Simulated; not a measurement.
**Ionisation of W: one atom, several choices of relativity**

How much does the choice of relativity matter for taking an electron from W? Both W ([Xe] 4f14 5d4 6s2) and W⁺ ([Xe] 4f14 5d4 6s1) are run for each choice.

Program: a radial shooting solver on a logarithmic mesh, Libxc functionals. Level of theory: Kohn-Sham, BLYP, spin-unpolarised, spherical densities. These are calculated values, not measurements, unless marked.

## 1. The atom as given

* element: tungsten (Z = 74)
* charge: 0
* electrons: 74
* configuration: [Xe] 4f14 5d4 6s2
* ion: W⁺, [Xe] 4f14 5d4 6s1
* choices: non-relativistic; scalar-relativistic; Dirac, 2j+1 shares; Dirac, low j first; scalar-relativistic, finite nucleus; Dirac, 2j+1 shares, finite nucleus; Dirac, c × 3; Dirac, c × 1.5; Dirac, c × 2

## 2. non-relativistic: W

The run's settings:

```text
Z 74
configuration [Xe] 4f14 5d4 6s2 6p0 7s0
relativity non-relativistic
functional b88,lyp
spin unpolarised
nucleus point
```

## 3. non-relativistic: W⁺

The run's settings:

```text
Z 74
configuration [Xe] 4f14 5d4 6s1
relativity non-relativistic
functional b88,lyp
spin unpolarised
nucleus point
```

## 4. scalar-relativistic: W

The run's settings:

```text
Z 74
configuration [Xe] 4f14 5d4 6s2 6p0 7s0
relativity scalar-relativistic
functional b88,lyp
spin unpolarised
nucleus point
c 137.035999084
```

## 5. scalar-relativistic: W⁺

The run's settings:

```text
Z 74
configuration [Xe] 4f14 5d4 6s1
relativity scalar-relativistic
functional b88,lyp
spin unpolarised
nucleus point
c 137.035999084
```

## 6. Dirac, 2j+1 shares: W

The run's settings:

```text
Z 74
configuration [Xe] 4f14 5d4 6s2 6p0 7s0
relativity Dirac
functional b88,lyp
spin unpolarised
j_filling average
nucleus point
c 137.035999084
```

## 7. Dirac, 2j+1 shares: W⁺

The run's settings:

```text
Z 74
configuration [Xe] 4f14 5d4 6s1
relativity Dirac
functional b88,lyp
spin unpolarised
j_filling average
nucleus point
c 137.035999084
```

## 8. Dirac, low j first: W

The run's settings:

```text
Z 74
configuration [Xe] 4f14 5d4 6s2 6p0 7s0
relativity Dirac
functional b88,lyp
spin unpolarised
j_filling energy
nucleus point
c 137.035999084
```

## 9. Dirac, low j first: W⁺

The run's settings:

```text
Z 74
configuration [Xe] 4f14 5d4 6s1
relativity Dirac
functional b88,lyp
spin unpolarised
j_filling energy
nucleus point
c 137.035999084
```

## 10. scalar-relativistic, finite nucleus: W

The run's settings:

```text
Z 74
configuration [Xe] 4f14 5d4 6s2 6p0 7s0
relativity scalar-relativistic
functional b88,lyp
spin unpolarised
nucleus finite rms 5.3658 fm
c 137.035999084
```

## 11. scalar-relativistic, finite nucleus: W⁺

The run's settings:

```text
Z 74
configuration [Xe] 4f14 5d4 6s1
relativity scalar-relativistic
functional b88,lyp
spin unpolarised
nucleus finite rms 5.3658 fm
c 137.035999084
```

## 12. Dirac, 2j+1 shares, finite nucleus: W

The run's settings:

```text
Z 74
configuration [Xe] 4f14 5d4 6s2 6p0 7s0
relativity Dirac
functional b88,lyp
spin unpolarised
j_filling average
nucleus finite rms 5.3658 fm
c 137.035999084
```

## 13. Dirac, 2j+1 shares, finite nucleus: W⁺

Settings, as their differences from step 12:

```diff
@@ -1,3 +1,3 @@
 Z 74
-configuration [Xe] 4f14 5d4 6s2 6p0 7s0
+configuration [Xe] 4f14 5d4 6s1
 relativity Dirac
```

## 14. Dirac, c × 3: W

The run's settings:

```text
Z 74
configuration [Xe] 4f14 5d4 6s2 6p0 7s0
relativity Dirac
functional b88,lyp
spin unpolarised
j_filling average
nucleus point
c 411.108
```

## 15. Dirac, c × 3: W⁺

The run's settings:

```text
Z 74
configuration [Xe] 4f14 5d4 6s1
relativity Dirac
functional b88,lyp
spin unpolarised
j_filling average
nucleus point
c 411.108
```

## 16. Dirac, c × 1.5: W

The run's settings:

```text
Z 74
configuration [Xe] 4f14 5d4 6s2 6p0 7s0
relativity Dirac
functional b88,lyp
spin unpolarised
j_filling average
nucleus point
c 205.554
```

## 17. Dirac, c × 1.5: W⁺

The run's settings:

```text
Z 74
configuration [Xe] 4f14 5d4 6s1
relativity Dirac
functional b88,lyp
spin unpolarised
j_filling average
nucleus point
c 205.554
```

## 18. Dirac, c × 2: W

The run's settings:

```text
Z 74
configuration [Xe] 4f14 5d4 6s2 6p0 7s0
relativity Dirac
functional b88,lyp
spin unpolarised
j_filling average
nucleus point
c 274.072
```

## 19. Dirac, c × 2: W⁺

The run's settings:

```text
Z 74
configuration [Xe] 4f14 5d4 6s1
relativity Dirac
functional b88,lyp
spin unpolarised
j_filling average
nucleus point
c 274.072
```

Q: Predict the outcome of this session. Wanted: for each run, relativity; E(W); Δ-SCF; −ε(HOMO); <r> HOMO; error.

The runs gave:

```csv
relativity,E(W) (hartree),Δ-SCF (eV),−ε(HOMO) (eV),<r> HOMO (bohr),error (eV)
non-relativistic,-15291.9786,7.602,4.641,3.533,-0.26
scalar-relativistic,-16143.4633,8.815,4.337,2.079,+0.95
"Dirac, 2j+1 shares",-16166.8348,8.819,4.059,2.124,+0.95
"Dirac, low j first",-16166.8981,8.702,4.504,2.047,+0.84
"scalar-relativistic, finite nucleus",-16140.9357,8.812,4.339,2.079,+0.95
"Dirac, 2j+1 shares, finite nucleus",-16164.2837,8.816,4.061,2.123,+0.95
"Dirac, c × 3",-15376.6476,7.708,4.721,3.498,-0.16
"Dirac, c × 1.5",-15647.3269,8.064,4.933,2.039,+0.20
"Dirac, c × 2",-15486.2455,7.849,4.829,3.453,-0.01
```

What this shows: The NIST Atomic Spectra Database lists 7.864 eV (measured). Nearest is non-relativistic (-0.26 eV off), farthest Dirac, 2j+1 shares (+0.95 eV). A non-relativistic run comes nearest only by cancelling errors. Runs with a scaled speed of light are not ranked. The ionisation energies span 1.22 eV, the total energies of W 23808 eV (scaled speeds of light included): most of the change in the total cancels in the difference. From the non-relativistic level to Dirac, 2j+1 shares, finite nucleus the 1s level goes from -63757 to -69379 eV and the ionisation energy moves by +1.21 eV. Levels marked c × scale the speed of light and are no model of nature. Spin polarisation and multiplet splitting of open shells are left out at every level. The highest level changes shell from one choice to another, so −ε(HOMO) and Δ-SCF need not concern the same electron.

**Sources of the measured values.**

From NIST Atomic Spectra Database: ionisation energy of W 7.86403 eV.

Time and hardware: 18 timed runs behind this took 0.12 to 0.2 s of wall time each (median 0.18 s), on one thread (processor not recorded).
